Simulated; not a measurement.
# The niobium atom (sextet): density functionals in def2-TZVPD

Aim: run the niobium atom (sextet) with a set of functionals in one basis and compare levels, spin and time.

Method: def2-TZVPD, all electrons in the functionals, frozen cores in the correlation of double hybrids and RPA; program: unnamed code, Gaussian basis.

Plan: SPW92, PBE, BLYP, revPBE, r2SCAN, B97M-V, PBE0, B3LYP, r2SCANh, r2SCAN0, BHLYP, CAM-B3LYP, wB97X-V, wB97M-V, HSE06, B2PLYP, PBE-QIDH, RPA-PBE.

## Step 1: The atom

A free atom, in its lowest state of this spin that the program finds. No spin-orbit coupling is included. Elements past krypton take def2 core potentials.

1 atom, charge 0, spin multiplicity 6.

No dispersion term is added; B97M-V, wB97X-V, wB97M-V hold VV10 nonlocal correlation. B3LYP takes the VWN-RPA correlation. HSE06 is the plane-wave form.

## Step 2: SPW92 (unrestricted)

File in.yaml:

```yaml
crystal:
  periodic: [false, false, false]
  atoms:
    - {symbol: Nb, position_ang: [0.000000, 0.000000, 0.000000]}
basis:
  gaussian: {orbitals: def2-TZVPD}
magnetization: {spin_polarized: true, initial_magnetization: 5}
hamiltonian: {xc: {name: SPW92}}
```

Started as:

```console
dft run in.yaml --threads 1 --pin off --events-out ev --progress --plain --max-ram 3916MiB
```

Log:

```text
Functional definition: SPW92
  name "SPW92"
  cite "Dirac, Proc. Camb. Phil. Soc. 26, 376 (1930) doi:10.1017/S0305004100016108"
  cite "Slater, Phys. Rev. 81, 385 (1951) doi:10.1103/PhysRev.81.385"
  cite "Perdew & Wang, Phys. Rev. B 45, 13244 (1992) doi:10.1103/PhysRevB.45.13244"
  exchange = slater_x
  correlation = pw_c
318 factors; their error is unknown
mean field evaluation 1: about -1537.1956 eV, gradient 2.6e1 eV
mean field evaluation 2: about -1504.2384 eV, gradient 5.6e1 eV
mean field evaluation 4: about -1542.1215 eV, gradient 6.0e0 eV
mean field evaluation 8: about -1542.1467 eV, gradient 5.5e0 eV
mean field evaluation 16: about -1542.2876 eV, gradient 2.4e-5 eV
mean field evaluation 32: about -1538.4065 eV, gradient 1.1e1 eV
mean field evaluation 64: about -1542.2876 eV, gradient 7.3e-4 eV
mean field evaluation 96: about -1542.2227 eV, gradient 3.3e0 eV
mean field evaluation 128: about -1542.2332 eV, gradient 3.1e0 eV
mean field -1542.28758521 eV, -56.6780233563 hartree, gradient 2.3e-6 eV, S^2 8.750277; 11 other end points of the search recorded, 0 dependent functions left out
reference -1542.28761218 eV, -56.6780243476 hartree; 9, 4 occupied and 31, 36 virtual orbitals, 318 factors
Total energy: -1542.28761218 eV, -56.6780243476 hartree
```

It took 2.9 s on 1 thread of Intel Xeon, shared host.

From the report: ⟨S²⟩ of the determinant 8.750 (pure sextet: 8.75).

## Step 3: PBE (unrestricted)

in.yaml, as its differences from that of step 2:

```diff
@@ -7,2 +7,3 @@
 magnetization: {spin_polarized: true, initial_magnetization: 5}
-hamiltonian: {xc: {name: SPW92}}
+hamiltonian: {xc: {name: PBE}}
+output: {orbitals: {seedname: orbitals}}
```

Launched as before.

Log:

```text
Functional definition: PBE
  name "PBE"
  cite "Perdew, Burke & Ernzerhof, Phys. Rev. Lett. 77, 3865 (1996) doi:10.1103/PhysRevLett.77.3865"
  parent pbe
  parameter kappa = 0.804
  parameter beta = 0.06672455060314922
  exchange = pbe_x(kappa = kappa, mu = beta*pi^2/3)
  correlation = pbe_c(beta = beta)
318 factors; their error is unknown
mean field evaluation 1: about -1541.2476 eV, gradient 2.8e1 eV
mean field evaluation 2: about -1506.1885 eV, gradient 5.8e1 eV
mean field evaluation 4: about -1546.5309 eV, gradient 6.1e0 eV
mean field evaluation 8: about -1546.6768 eV, gradient 1.8e-1 eV
mean field evaluation 16: about -1546.6752 eV, gradient 1.4e-3 eV
mean field evaluation 32: about -1546.6202 eV, gradient 3.0e0 eV
mean field evaluation 64: about -1546.6558 eV, gradient 1.5e-5 eV
mean field evaluation 96: about -1546.6750 eV, gradient 2.0e-1 eV
mean field -1546.67522381 eV, -56.8392661009 hartree, gradient 2.9e-6 eV, S^2 8.750651; 8 other end points of the search recorded, 0 dependent functions left out
reference -1546.67525802 eV, -56.8392673580 hartree; 9, 4 occupied and 31, 36 virtual orbitals, 318 factors
Total energy: -1546.67525802 eV, -56.8392673580 hartree
```

It took 4.1 s on 1 thread of Intel Xeon, shared host.

From the report: ⟨S²⟩ of the determinant 8.751 (pure sextet: 8.75).

## Step 4: BLYP (unrestricted)

in.yaml, as its differences from that of step 3:

```diff
@@ -7,3 +7,2 @@
 magnetization: {spin_polarized: true, initial_magnetization: 5}
-hamiltonian: {xc: {name: PBE}}
-output: {orbitals: {seedname: orbitals}}
+hamiltonian: {xc: {name: BLYP}}
```

Launched as before.

Log, cut to the lines that bear on the results:

```text
Functional definition: BLYP
  name "BLYP"
  cite "Becke, Phys. Rev. A 38, 3098 (1988) doi:10.1103/PhysRevA.38.3098"
  cite "Lee, Yang & Parr, Phys. Rev. B 37, 785 (1988) doi:10.1103/PhysRevB.37.785"
[...]
318 factors; their error is unknown
[...]
mean field -1545.32850860 eV, -56.7897752296 hartree, gradient 9.9e-6 eV, S^2 8.750285; 10 other end points of the search recorded, 0 dependent functions left out
reference -1545.32872937 eV, -56.7897833428 hartree; 9, 4 occupied and 31, 36 virtual orbitals, 318 factors
Total energy: -1545.32872937 eV, -56.7897833428 hartree
```

Run time: 8.5 s. Hardware: 1 thread of Intel Xeon, shared host.

From the report: ⟨S²⟩ of the determinant 8.750 (pure sextet: 8.75).

## Step 5: revPBE (unrestricted)

in.yaml, as its differences from that of step 4:

```diff
@@ -7,2 +7,2 @@
 magnetization: {spin_polarized: true, initial_magnetization: 5}
-hamiltonian: {xc: {name: BLYP}}
+hamiltonian: {xc: {name: revPBE}}
```

Same command.

Log, cut to the lines that bear on the results:

```text
Functional definition: revPBE
  name "revPBE"
  cite "Zhang & Yang, Phys. Rev. Lett. 80, 890 (1998) doi:10.1103/PhysRevLett.80.890"
  cite "Perdew, Burke & Ernzerhof, Phys. Rev. Lett. 77, 3865 (1996) doi:10.1103/PhysRevLett.77.3865"
[...]
318 factors; their error is unknown
[...]
mean field -1547.69071595 eV, -56.8765847488 hartree, gradient 4.2e-6 eV, S^2 8.750781; 9 other end points of the search recorded, 0 dependent functions left out
reference -1547.69075848 eV, -56.8765863116 hartree; 9, 4 occupied and 31, 36 virtual orbitals, 318 factors
Total energy: -1547.69075848 eV, -56.8765863116 hartree
```

Run time: 5 s. Hardware: 1 thread of Intel Xeon, shared host.

From the report: ⟨S²⟩ of the determinant 8.751 (pure sextet: 8.75).

## Step 6: r2SCAN (unrestricted)

in.yaml, as its differences from that of step 5:

```diff
@@ -7,2 +7,2 @@
 magnetization: {spin_polarized: true, initial_magnetization: 5}
-hamiltonian: {xc: {name: revPBE}}
+hamiltonian: {xc: {name: r2SCAN}}
```

Launched as before.

Log, cut to the lines that bear on the results:

```text
Functional definition: r2SCAN
  name "r2SCAN"
  cite "Furness, Kaplan, Ning, Perdew & Sun, J. Phys. Chem. Lett. 11, 8208 (2020) doi:10.1021/acs.jpclett.0c02405"
  cite "Furness, Kaplan, Ning, Perdew & Sun, J. Phys. Chem. Lett. 11, 9248 (2020) doi:10.1021/acs.jpclett.0c03077"
  parent r2scan
[...]
318 factors; their error is unknown
[...]
mean field -1547.24751004 eV, -56.8602972320 hartree, gradient 2.4e-6 eV, S^2 8.751626; 10 other end points of the search recorded, 0 dependent functions left out
reference -1547.24752823 eV, -56.8602979003 hartree; 9, 4 occupied and 31, 36 virtual orbitals, 318 factors
Total energy: -1547.24752823 eV, -56.8602979003 hartree
```

It took 19 s on 1 thread of Intel Xeon, shared host.

From the report: ⟨S²⟩ of the determinant 8.752 (pure sextet: 8.75).

## Step 7: B97M-V (unrestricted)

in.yaml, as its differences from that of step 6:

```diff
@@ -7,2 +7,2 @@
 magnetization: {spin_polarized: true, initial_magnetization: 5}
-hamiltonian: {xc: {name: r2SCAN}}
+hamiltonian: {xc: {name: B97M-V}}
```

Launched as before.

Log, cut to the lines that bear on the results:

```text
Functional definition: B97M-V
  name "B97M-V"
  cite "Mardirossian & Head-Gordon, J. Chem. Phys. 142, 074111 (2015) doi:10.1063/1.4907719"
  cite "Becke, J. Chem. Phys. 107, 8554 (1997) doi:10.1063/1.475007"
  cite "Vydrov & Van Voorhis, J. Chem. Phys. 133, 244103 (2010) doi:10.1063/1.3521275"
  # Of w^i u^j: cxij and so on, Table III.
[...]
  gx(w, u) = cx00 + cx01*u + cx02*u^2 + (cx10 + cx11*u)*w
  gss(w, u) = css00 + css02*u^2 + css10*w + (css32*w^3 + css42*w^4)*u^2
  gos(w, u) = cos00 + cos01*u + cos03*u^3 + cos10*w + cos32*w^3*u^2
[...]
      + integral(e_c_pw_mod_opposite_spin*gos(b97_w_opposite, b97_u_opposite)) + vv10(b, c)
318 factors; their error is unknown
[...]
mean field -1546.61741965 eV, -56.8371418372 hartree, gradient 8.5e-6 eV, S^2 8.750919; 13 other end points of the search recorded, 0 dependent functions left out
reference -1546.61746569 eV, -56.8371435290 hartree; 9, 4 occupied and 31, 36 virtual orbitals, 318 factors
Total energy: -1546.61746569 eV, -56.8371435290 hartree
```

Run time: 37 s. Hardware: 1 thread of Intel Xeon, shared host.

From the report: ⟨S²⟩ of the determinant 8.751 (pure sextet: 8.75).

## Step 8: PBE0 (unrestricted)

in.yaml, as its differences from that of step 7:

```diff
@@ -7,2 +7,3 @@
 magnetization: {spin_polarized: true, initial_magnetization: 5}
-hamiltonian: {xc: {name: B97M-V}}
+hamiltonian: {xc: {name: PBE0}}
+output: {orbitals: {seedname: orbitals}}
```

Launched as before.

Log, cut to the lines that bear on the results:

```text
Functional definition: PBE0
  name "PBE0"
  cite "Adamo & Barone, J. Chem. Phys. 110, 6158 (1999) doi:10.1063/1.478522"
  cite "Perdew, Burke & Ernzerhof, Phys. Rev. Lett. 77, 3865 (1996) doi:10.1103/PhysRevLett.77.3865"
  parent pbe
[...]
362 factors; their error is unknown
[...]
mean field -1546.13789784 eV, -56.8195197358 hartree, gradient 2.1e-6 eV, S^2 8.751173; 14 other end points of the search recorded, 0 dependent functions left out
reference -1546.13792317 eV, -56.8195206666 hartree; 9, 4 occupied and 31, 36 virtual orbitals, 362 factors
Total energy: -1546.13792317 eV, -56.8195206666 hartree
```

Run time: 8.5 s. Hardware: 1 thread of Intel Xeon, shared host.

From the report: ⟨S²⟩ of the determinant 8.751 (pure sextet: 8.75).

## Step 9: B3LYP (unrestricted)

in.yaml, as its differences from that of step 8:

```diff
@@ -7,3 +7,2 @@
 magnetization: {spin_polarized: true, initial_magnetization: 5}
-hamiltonian: {xc: {name: PBE0}}
-output: {orbitals: {seedname: orbitals}}
+hamiltonian: {xc: {name: B3LYP}}
```

Same command.

Log, cut to the lines that bear on the results:

```text
Functional definition: B3LYP
  name "B3LYP"
  cite "Stephens, Devlin, Chabalowski & Frisch, J. Phys. Chem. 98, 11623 (1994) doi:10.1021/j100096a001"
  cite "Becke, Phys. Rev. A 38, 3098 (1988) doi:10.1103/PhysRevA.38.3098"
  cite "Lee, Yang & Parr, Phys. Rev. B 37, 785 (1988) doi:10.1103/PhysRevB.37.785"
  cite "Vosko, Wilk & Nusair, Can. J. Phys. 58, 1200 (1980) doi:10.1139/p80-159"
[...]
349 factors; their error is unknown
[...]
mean field -1546.71869051 eV, -56.8408634727 hartree, gradient 7.5e-6 eV, S^2 8.750536; 8 other end points of the search recorded, 0 dependent functions left out
reference -1546.71885641 eV, -56.8408695694 hartree; 9, 4 occupied and 31, 36 virtual orbitals, 349 factors
Total energy: -1546.71885641 eV, -56.8408695694 hartree
```

Run time: 7 s. Hardware: 1 thread of Intel Xeon, shared host.

From the report: ⟨S²⟩ of the determinant 8.751 (pure sextet: 8.75).

## Step 10: r2SCANh (unrestricted)

in.yaml, as its differences from that of step 9:

```diff
@@ -7,2 +7,2 @@
 magnetization: {spin_polarized: true, initial_magnetization: 5}
-hamiltonian: {xc: {name: B3LYP}}
+hamiltonian: {xc: {name: r2SCANh}}
```

The command is unchanged.

Log, cut to the lines that bear on the results:

```text
Functional definition: r2SCANh
  name "r2SCANh"
  cite "Bursch, Neugebauer, Ehlert & Grimme, J. Chem. Phys. 156, 134105 (2022) doi:10.1063/5.0086040"
  cite "Furness, Kaplan, Ning, Perdew & Sun, J. Phys. Chem. Lett. 11, 8208 (2020) doi:10.1021/acs.jpclett.0c02405"
  cite "Furness, Kaplan, Ning, Perdew & Sun, J. Phys. Chem. Lett. 11, 9248 (2020) doi:10.1021/acs.jpclett.0c03077"
  parent r2scan
[...]
318 factors; their error is unknown
[...]
mean field -1546.87853715 eV, -56.8467377282 hartree, gradient 2.8e-6 eV, S^2 8.751781; 12 other end points of the search recorded, 0 dependent functions left out
reference -1546.87855349 eV, -56.8467383286 hartree; 9, 4 occupied and 31, 36 virtual orbitals, 318 factors
Total energy: -1546.87855349 eV, -56.8467383286 hartree
```

Run time: 17 s. Hardware: 1 thread of Intel Xeon, shared host.

From the report: ⟨S²⟩ of the determinant 8.752 (pure sextet: 8.75).

## Step 11: r2SCAN0 (unrestricted)

in.yaml, as its differences from that of step 10:

```diff
@@ -7,2 +7,2 @@
 magnetization: {spin_polarized: true, initial_magnetization: 5}
-hamiltonian: {xc: {name: r2SCANh}}
+hamiltonian: {xc: {name: r2SCAN0}}
```

The command is unchanged.

Log, cut to the lines that bear on the results:

```text
Functional definition: r2SCAN0
  name "r2SCAN0"
  cite "Bursch, Neugebauer, Ehlert & Grimme, J. Chem. Phys. 156, 134105 (2022) doi:10.1063/5.0086040"
  cite "Furness, Kaplan, Ning, Perdew & Sun, J. Phys. Chem. Lett. 11, 8208 (2020) doi:10.1021/acs.jpclett.0c02405"
  cite "Furness, Kaplan, Ning, Perdew & Sun, J. Phys. Chem. Lett. 11, 9248 (2020) doi:10.1021/acs.jpclett.0c03077"
  parent r2scan
[...]
362 factors; their error is unknown
[...]
mean field -1546.33256327 eV, -56.8266735583 hartree, gradient 3.7e-6 eV, S^2 8.752025; 6 other end points of the search recorded, 0 dependent functions left out
reference -1546.33257686 eV, -56.8266740579 hartree; 9, 4 occupied and 31, 36 virtual orbitals, 362 factors
Total energy: -1546.33257686 eV, -56.8266740579 hartree
```

It took 9 s on 1 thread of Intel Xeon, shared host.

From the report: ⟨S²⟩ of the determinant 8.752 (pure sextet: 8.75).

(Continued in part 2 of 2.)
